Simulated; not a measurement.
The system is YbH3.

```
Yb H
1.0
     0.00000    2.60497    2.60497
     2.60497    0.00000    2.60497
     2.60497    2.60497    0.00000
Yb H
1 3
Direct
  0.00000 0.00000 0.00000
  0.50000 0.50000 0.50000
  0.25000 0.25000 0.25000
  0.75000 0.75000 0.75000
```

The cell comes from a database or a generator and needn't be the stable form of this composition.

* Program: an electronic-structure code
* Task: single point
* Functional: PBE
* Potentials or basis: built-in PAW
* Cutoff: 420 eV (not typed: the program's choice for these potentials)
* k mesh: 9 × 9 × 9
* Occupations: fermi-dirac, width 0.05 eV
* Spin: collinear spin, ferromagnetic start
* Starting moments: [1.0, 0.0, 0.0, 0.0] μB

On this cell: pressure -5.4 GPa; largest force zero by symmetry; net moment 0.17 μB per cell; site moments Yb +0.16; H +0.00 μB; band gap on the k mesh none (metal or under the smearing width).

The same run follows on a disturbed copy (atoms moved at random, drawn with an rms of 0.05 Å):

```
CELL_PARAMETERS angstrom
0.00000 2.60497 2.60497
2.60497 0.00000 2.60497
2.60497 2.60497 0.00000
ATOMIC_POSITIONS crystal
Yb 0.01138 0.00823 0.98697
H 0.51238 0.47946 0.49317
H 0.23732 0.25544 0.25017
H 0.75447 0.73757 0.75238
```

Q: What changes?

A: The energy (extrapolated to zero smearing) moves by +4.6 meV/atom; pressure -5.2 GPa; largest force 0.342 eV/Å; net moment 0.17 μB per cell; site moments Yb +0.15; H +0.00 μB; band gap on the k mesh none (metal or under the smearing width).

Forces on the atoms (eV/Å):
```
Yb   0.012  0.003 -0.342
H    0.065 -0.021 -0.004
H   -0.116  0.103  0.166
H    0.040 -0.085  0.180
```

Stress tensor (GPa, compression positive):
```
-5.17 -0.04  0.37
-0.04 -5.20 -0.28
 0.37 -0.28 -5.14
```

Caveats: spin-orbit coupling is left out, which moves the levels of the heavy elements; without U or exact exchange the f levels are misplaced, which can close gaps and shift moments and volumes.

Of two timed runs behind this (PBE single point; inputs of 4 atoms), the shorter needed 3.5 s of wall time and the longer 43 s, on 2 threads of Arm Neoverse V2. Launch command: `dft run input.yaml --threads 2 --pin off --max-ram 5120MiB --backend cpu --events-out ev --progress --plain --runs-dir out`. The hosts were shared with other jobs. The program was a development build.
